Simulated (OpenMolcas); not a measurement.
# Ni⁴⁺ among point charges: CASSCF and CASPT2 levels and susceptibility, part 2 of 2

Aim: the splitting of the states of Ni⁴⁺ in the field of 6 point charges, its lowest levels with spin-orbit coupling and its magnetic susceptibility.

OpenMolcas 26.06; ANO-RCC-VDZP, DKH2, active space 6 electrons in 5 orbitals (3d), orbitals: per spin and parity. Surroundings: 6 point charges of -2.2 e arranged as a trigonal prism (D3h), 1.87 Å from the ion, with a polar angle of 47.6° against the regular 49.1°. Earlier steps stand in the parts before.

## Step 6: RASSI: spin-orbit coupling between the states

The input, a.inp:

```
&RASSI
NrOfJobIphs=3 5 45 50
1 2 3 4 5
1 2 3 4 5 6 7 8 9 10 11 12 13 14 15 16 17 18 19 20 21 22 23 24 25 26 27
28 29 30 31 32 33 34 35 36 37 38 39 40 41 42 43 44 45
1 2 3 4 5 6 7 8 9 10 11 12 13 14 15 16 17 18 19 20 21 22 23 24 25 26 27
28 29 30 31 32 33 34 35 36 37 38 39 40 41 42 43 44 45 46 47 48 49 50
IphNames
JOB001
JOB002
JOB003
EJob
SpinOrbit
DIPRint=1.0
SOCoupling=1000.0
Subsets=2
Property=9
'ANGMOM' 1 'ANGMOM' 2 'ANGMOM' 3 'MLTPL  1' 1 'MLTPL  1' 2 'MLTPL  1' 3
'AMFI' 1 'AMFI' 2 'AMFI' 3
SOProperty=3
'ANGMOM' 1 'ANGMOM' 2 'ANGMOM' 3
```

Standard output:

```text
SPIN-FREE ENERGIES:
  (Shifted by EMIN (a.u.) =      -1529.9642084633)

 SF State       Relative EMIN(au)   Rel lowest level(eV)    D:o, cm**(-1)      L_eff

     1             0.0000000000        0.0000000000              0.0000         2.0
     2             0.0000000010        0.0000000279              0.0002         2.0
     3             0.0239479757        0.6516576176           5255.9731         2.0
     4             0.0291355184        0.7928178440           6394.5072         2.0
     5             0.0291355229        0.7928179660           6394.5081         2.0
     6             0.1379374881        3.7534702658          30273.7793         4.9
     7             0.1379448888        3.7536716502          30275.4036         4.9
     8             0.1395598558        3.7976171393          30629.8479         4.4
     9             0.1395598575        3.7976171866          30629.8483         4.4
    10             0.1406391757        3.8269869313          30866.7312         4.9
    11             0.1406391766        3.8269869560          30866.7314         4.9
    12             0.1425407226        3.8787306591          31284.0726         4.7
    13             0.1430443570        3.8924352477          31394.6075         4.9
    14             0.1430443570        3.8924352477          31394.6075         4.9
    15             0.1593794307        4.3369352486          34979.7418         5.0
    16             0.1593794307        4.3369352486          34979.7418         5.0
    17             0.1601809861        4.3587466812          35155.6629         2.8
    18             0.1601809868        4.3587467019          35155.6630         2.8
    19             0.1626546910        4.4260596224          35698.5784         1.2
    20             0.1628493956        4.4313578039          35741.3111         3.0
    21             0.1628493956        4.4313578039          35741.3111         3.0
    22             0.1664139520        4.5283543252          36523.6408         3.1
    23             0.1664421192        4.5291207922          36529.8227         3.1
    24             0.1745140540        4.7487693278          38301.4077         3.0
    25             0.1745140540        4.7487693278          38301.4077         3.0
    26             0.1764263021        4.8008042511          38721.0976         3.4
    27             0.1780172402        4.8440958823          39070.2682         3.9
    28             0.1807713890        4.9190400882          39674.7340         4.1
    29             0.1807713890        4.9190400882          39674.7340         4.1
    30             0.1818361422        4.9480134997          39908.4203         3.6
    31             0.1818361450        4.9480135743          39908.4209         3.6
    32             0.1847379517        5.0269757587          40545.2939         4.0
    33             0.1847379522        5.0269757727          40545.2940         4.0
    34             0.1911136930        5.2004685178          41944.6073         4.1
    35             0.1911458452        5.2013434233          41951.6639         4.1
    51             0.1958291563        5.3287828095          42979.5319         5.9
    52             0.1985919073        5.4039610953          43585.8857         6.0
    53             0.1985919116        5.4039612124          43585.8866         6.0
    54             0.2042434462        5.5577473022          44826.2551         5.9
    55             0.2042434471        5.5577473285          44826.2553         5.9
Eigenvalues of complex Hamiltonian:
   -----------------------------------
  (Shifted by EMIN (a.u.) =      -1529.9642084633)

 SO State       Relative EMIN(au)   Rel lowest level(eV)    D:o, cm**(-1)     J-value

     1            -0.0042780415        0.0000000000              0.0000         1.6
     2            -0.0042780415        0.0000000000              0.0000         1.6
     3            -0.0023911334        0.0513453836            414.1284         2.3
     4            -0.0023911115        0.0513459799            414.1333         2.3
     5            -0.0004939464        0.1029704740            830.5129         2.5
     6            -0.0004939453        0.1029705016            830.5131         2.5
     7             0.0014170540        0.1549714433           1249.9290         2.4
     8             0.0014170542        0.1549714493           1249.9290         2.4
     9             0.0033382549        0.2072499835           1671.5838         1.7
    10             0.0033512188        0.2076027487           1674.4291         1.7
    11             0.0214582874        0.7003211868           5648.4713         3.8
    12             0.0217052300        0.7070408370           5702.6689         3.6
    13             0.0217052299        0.7070408343           5702.6689         3.6
    14             0.0225475334        0.7299610805           5887.5332         3.0
    15             0.0225475334        0.7299610805           5887.5332         3.0
    16             0.0269532838        0.8498476560           6854.4836         2.1
    17             0.0269532841        0.8498476632           6854.4837         2.1
    18             0.0290799075        0.9077160348           7321.2236         1.9
    19             0.0290799075        0.9077160350           7321.2236         1.9
    20             0.0297985155        0.9272703540           7478.9398         2.4
    21             0.0297985189        0.9272704471           7478.9405         2.4
    22             0.0300069768        0.9329428762           7524.6918         2.6
    23             0.0318257568        0.9824344005           7923.8678         1.4
    24             0.0318257576        0.9824344205           7923.8680         1.4
    25             0.0318922422        0.9842435595           7938.4597         1.4
    26             0.1353508234        3.7994949729          30644.9936         4.2
    27             0.1353508234        3.7994949729          30644.9936         4.2
    28             0.1363789555        3.8274718727          30870.6426         4.4
    29             0.1363789556        3.8274718767          30870.6426         4.4
    30             0.1369460771        3.8429040375          30995.1114         4.7
    31             0.1369525914        3.8430813006          30996.5411         4.7
    32             0.1378391531        3.8672058747          31191.1189         4.1
    33             0.1378401722        3.8672336039          31191.3425         4.1
    34             0.1382219020        3.8776210034          31275.1226         5.2
    35             0.1382219034        3.8776210416          31275.1229         5.2
    36             0.1389063681        3.8962462723          31425.3455         5.3
    37             0.1393104125        3.9072408807          31514.0230         4.8
    38             0.1393104125        3.9072408814          31514.0230         4.8
    39             0.1400667599        3.9278221427          31680.0221         3.2
    40             0.1400667599        3.9278221427          31680.0221         3.2
    41             0.1402350845        3.9324024886          31716.9651         3.9
Weights of the five most important spin-orbit-free states for each spin-orbit state.

 SO State  Total energy (au)           Spin-free states, spin, and weights
 -------------------------------------------------------------------------------------------------------
    1        -0.004278       1 2.0  0.4989    2 2.0  0.4989   22 1.0  0.0010   23 1.0  0.0010    7 1.0  0.0001
    2        -0.004278       1 2.0  0.4989    2 2.0  0.4989   22 1.0  0.0010   23 1.0  0.0010    7 1.0  0.0001
    3        -0.002391       1 2.0  0.4966    2 2.0  0.4966    4 2.0  0.0025    5 2.0  0.0025   22 1.0  0.0010
    4        -0.002391       1 2.0  0.4966    2 2.0  0.4966    4 2.0  0.0025    5 2.0  0.0025   23 1.0  0.0010
    5        -0.000494       1 2.0  0.9905    4 2.0  0.0038    5 2.0  0.0038   21 1.0  0.0007   22 1.0  0.0002
    6        -0.000494       2 2.0  0.9905    4 2.0  0.0038    5 2.0  0.0038   20 1.0  0.0007   22 1.0  0.0002
    7         0.001417       2 2.0  0.4950    1 2.0  0.4950    4 2.0  0.0079   17 1.0  0.0008    8 1.0  0.0003
    8         0.001417       2 2.0  0.4950    1 2.0  0.4950    5 2.0  0.0079   18 1.0  0.0008    9 1.0  0.0003
    9         0.003338       2 2.0  0.4957    1 2.0  0.4957    4 2.0  0.0028    5 2.0  0.0028   17 1.0  0.0008
   10         0.003351       2 2.0  0.4962    1 2.0  0.4962    4 2.0  0.0025    5 2.0  0.0025   17 1.0  0.0008
   11         0.021458       3 2.0  0.7977    4 2.0  0.0986    5 2.0  0.0986    2 2.0  0.0013    1 2.0  0.0013
   12         0.021705       3 2.0  0.8032    5 2.0  0.1636    4 2.0  0.0285    2 2.0  0.0011    1 2.0  0.0011
```

These steps: 22 s of run time, 1 thread, shared host.

Spin-free states, with their symmetry labels:

```
state  degeneracy  E (cm-1)  free-ion L (%)
   5E           2         0         D (100)
  5A1           1      5256         D (100)
   5E           2      6395         D (100)
  3A2           1     30274          H (90)
  3A1           1     30275          H (90)
   3E           2     30630          H (69)
   3E           2     30867          H (91)
  3A2           1     31284          H (83)
   3E           2     31395          H (91)
   3E           2     34980         H (100)
   3E           2     35156          P (58)
  3A2           1     35699          P (95)
   3E           2     35741          F (94)
  3A2           1     36524          F (95)
  3A1           1     36530          F (95)
   3E           2     38301          F (55)
  3A2           1     38721          F (84)
  3A1           1     39070          G (95)
   3E           2     39675          G (91)
   3E           2     39908          G (67)
   3E           2     40545          G (86)
  3A1           1     41945          G (90)
  3A2           1     41952          G (90)
  1A1           1     42980          I (97)
```

With spin-orbit coupling:

```
E (cm-1)  Degeneracy  Label  2S+1                g
     0.0           2      E     5  0.00 0.00 12.00
   414.1           2            5   0.00 0.00 8.01
   830.5           2      E     5   0.00 0.00 4.01
    1250           2      E     5   0.00 0.00 0.01
    1672           1     A1     5                 
    1674           1     A2     5                 
    5648           1     A1     5                 
    5703           2      E     5   0.00 0.00 3.84
    5888           2      E     5   0.00 0.00 7.66
    6854           2            5  0.00 0.00 10.00
    7321           2      E     5   0.00 0.00 6.33
    7479           2      E     5   0.00 0.00 2.99
    7525           1     A2     5                 
    7924           2      E     5   0.00 0.00 5.17
    7938           1     A1     5                 
   30645           2      E     3   0.00 0.00 9.98
   30871           2      E     3   0.00 0.00 5.94
   30995           1     A1     3                 
   30997           1     A2     3                 
   31191           1     A1     3                 
   31191           1     A2     3                 
   31275           2      E     3   0.00 0.00 2.33
   31425           1     A1     3                 
   31514           2      E     3   0.00 0.00 2.56
```

The table of states holds 24 of 66 computed; the rest, higher up, is left out. Labels of spin-orbit levels are those of the rotation subgroup (D3 for D3h). Principal g values are given for doublets only; a zero marks a field direction without first-order Zeeman splitting.

Powder χT (cm³ K/mol): 4.51 at 2 K, 4.52 at 5 K, 4.54 at 10 K, 4.58 at 20 K, 4.69 at 50 K, 4.86 at 100 K, 4.99 at 150 K, 5.08 at 200 K, 5.12 at 250 K, 5.14 at 300 K.

Orbitals of the lowest block (energies include the constant potential of the surroundings):

```
shell     space  energy (hartree)  mean occupation  ⟨r²⟩ (bohr²)
   1s  inactive         -307.3127            2.000       0.00389
   2s  inactive          -37.2200            2.000        0.0700
   2p  inactive          -31.6786            6.000        0.0566
   3s  inactive           -3.5387            2.000         0.627
   3p  inactive           -1.8147            6.000         0.680
   3d      RAS2                              6.000         0.895
```

## Step 7: CASPT2: IPEA 0.25, imaginary shift 0.1 (closed shells correlated: 3s 3p)

The input, a.inp:

```
>>> COPY JOB001 $Project.JobIph
&CASPT2
Multistate=5 1 2 3 4 5
NoMult
Frozen=5
IPEA=0.25
Imaginary=0.1
MaxIter=60
WThr=0.0 0.3 0.05
PrWF=0.5
NoMix
>>> COPY JOB002 $Project.JobIph
&CASPT2
Multistate=45 1 2 3 4 5 6 7 8 9 10 11 12 13 14 15 16 17 18 19 20 21 22
23 24 25 26 27 28 29 30 31 32 33 34 35 36 37 38 39 40 41 42 43 44 45
NoMult
Frozen=5
IPEA=0.25
Imaginary=0.1
MaxIter=60
WThr=0.0 0.3 0.05
PrWF=0.5
NoMix
>>> COPY JOB003 $Project.JobIph
&CASPT2
Multistate=50 1 2 3 4 5 6 7 8 9 10 11 12 13 14 15 16 17 18 19 20 21 22
23 24 25 26 27 28 29 30 31 32 33 34 35 36 37 38 39 40 41 42 43 44 45 46
47 48 49 50
NoMult
Frozen=5
IPEA=0.25
Imaginary=0.1
MaxIter=60
WThr=0.0 0.3 0.05
PrWF=0.5
NoMix
```

Standard output, cut to the lines that bear on the results:

```text
[...]
      Active orbitals                            5
[...]
      E2 (Variational):          -0.2974590545
      Total energy:           -1530.2616675178
[...]
::    CASPT2 Root  1     Total energy:  -1530.26166752
::    CASPT2 Root  2     Total energy:  -1530.26132474
[...]
::    CASPT2 Root 27     Total energy:  -1530.01551542
::    CASPT2 Root 28     Total energy:  -1530.01572012
::    CASPT2 Root 29     Total energy:  -1529.98849171
::    CASPT2 Root 30     Total energy:  -1529.98319334
```

Time for this run: 6.9 s (1 thread, shared host).

SS-CASPT2: lowest energy less the reference's lowest, -0.2973 hartree; reference weights 0.956 to 0.966.

States without spin-orbit coupling:

```
state  degeneracy  E (cm-1)  free-ion L (%)
   5E           2         0         D (100)
  5A1           1      5472         D (100)
   5E           2      6924         D (100)
   3E           2     29017          H (69)
  3A2           1     29488          H (90)
  3A1           1     29489          H (90)
  3A2           1     29958          H (83)
   3E           2     30168          H (91)
   3E           2     30383          H (91)
  3A2           1     30532          P (95)
   3E           2     31582          P (58)
   3E           2     32396          F (94)
  3A2           1     33514          F (95)
  3A1           1     33519          F (95)
   3E           2     34447         H (100)
   3E           2     34857          F (55)
  3A2           1     36771          F (84)
  3A1           1     36907          G (95)
   3E           2     37515          G (67)
   3E           2     37845          G (91)
   3E           2     38576          G (86)
  3A1           1     40396          G (90)
  3A2           1     40399          G (90)
  1A1           1     42184          I (97)
```

With spin-orbit coupling:

| E (cm-1) | Degeneracy | Label | 2S+1 | g |
| --- | --- | --- | --- | --- |
| 0 | 2 | E | 5 | 0.00 0.00 12.00 |
| 420 | 2 |  | 5 | 0.00 0.00 8.01 |
| 840 | 2 | E | 5 | 0.00 0.00 4.01 |
| 1250 | 2 | E | 5 | 0.00 0.00 0.01 |
| 1670 | 1 | A1 | 5 |  |
| 1680 | 1 | A2 | 5 |  |
| 5920 | 1 | A1 | 5 |  |
| 5970 | 2 | E | 5 | 0.00 0.00 3.88 |
| 6150 | 2 | E | 5 | 0.00 0.00 7.76 |
| 7380 | 2 |  | 5 | 0.00 0.00 10.00 |
| 7800 | 2 | E | 5 | 0.00 0.00 6.23 |
| 7990 | 2 | E | 5 | 0.00 0.00 2.76 |
| 8050 | 1 | A2 | 5 |  |
| 8400 | 1 | A1 | 5 |  |
| 8400 | 2 | E | 5 | 0.00 0.00 5.36 |
| 29240 | 2 | E | 3 | 0.00 0.00 5.98 |
| 29660 | 2 | E | 3 | 0.00 0.00 2.34 |
| 29760 | 1 | A1 | 3 |  |
| 29860 | 2 | E | 3 | 0.00 0.00 9.98 |
| 30180 | 1 | A1 | 3 |  |
| 30190 | 1 | A2 | 3 |  |
| 30350 | 1 | A2 | 3 |  |
| 30460 | 1 | A1 | 3 |  |
| 30460 | 1 | A2 | 3 |  |

Powder χT (cm³ K/mol): 4.51 at 2 K, 4.52 at 5 K, 4.54 at 10 K, 4.57 at 20 K, 4.68 at 50 K, 4.85 at 100 K, 4.99 at 150 K, 5.07 at 200 K, 5.12 at 250 K, 5.13 at 300 K.

## Step 8: The methods side by side

A. CASSCF
B. SS-CASPT2, IPEA 0.25, imaginary shift 0.1 (closed shells correlated: 3s 3p)

```csv
method,ground state,first state of that spin (cm-1),first gap with spin-orbit (cm-1),χT at 300 K
A,5E,5A1 5256,414.1,5.14
B,5E,5A1 5472,417.5,5.13
```

## Step 9: Outcome

This closing draws on all 2 parts.

| quantity | value |
| --- | --- |
| method | SS-CASPT2, IPEA 0.25, imaginary shift 0.1 (closed shells correlated: 3s 3p) |
| spin-free ground state | 5E, 2-fold in its orbital part |
| first state of the same spin within the active space | 5A1 at 5470 cm⁻¹ |
| lowest level | 2-fold E, g = 0.00, 0.00, 12.00 |
| next level | 417.5 cm⁻¹ |
| χT at 300 K | 5.13 cm³ K/mol |
| effective moment at 300 K | 6.41 μB |

Cost by method:

```csv
method,time of its own steps,time with the reference
A. CASSCF,22 s,22 s
"B. SS-CASPT2, IPEA 0.25, imaginary shift 0.1, +3s 3p",6.9 s,29 s
```

Times are of one thread on a shared host.

What this shows: The spin-free ground state (5E) comes to 100 % from free-ion D terms and keeps the highest spin of the shell. χT at 300 K is 5.13, against 3.01 cm³ K/mol for the spin alone, so orbital moment adds to it. An active space of the d shell alone favours high spin; real ions in strong fields can be low spin. CASPT2 does not keep the components of a term degenerate, and the means are used. The field of point charges can differ much from that of real complexes. With metal d orbitals alone active, the gaps between spin states are rough; where two lie within a few thousand cm-1, their order is open. Point charges carry no covalency, so the field is a model and not that of real ligands.

Of two timed runs behind this, the shorter took 6.9 s of wall time and the longer 22 s, on one thread (processor not recorded). Launch command: `OMP_NUM_THREADS=1 MOLCAS_MEM=1689 MOLCAS_PROJECT=a pymolcas a.inp > a.log`.
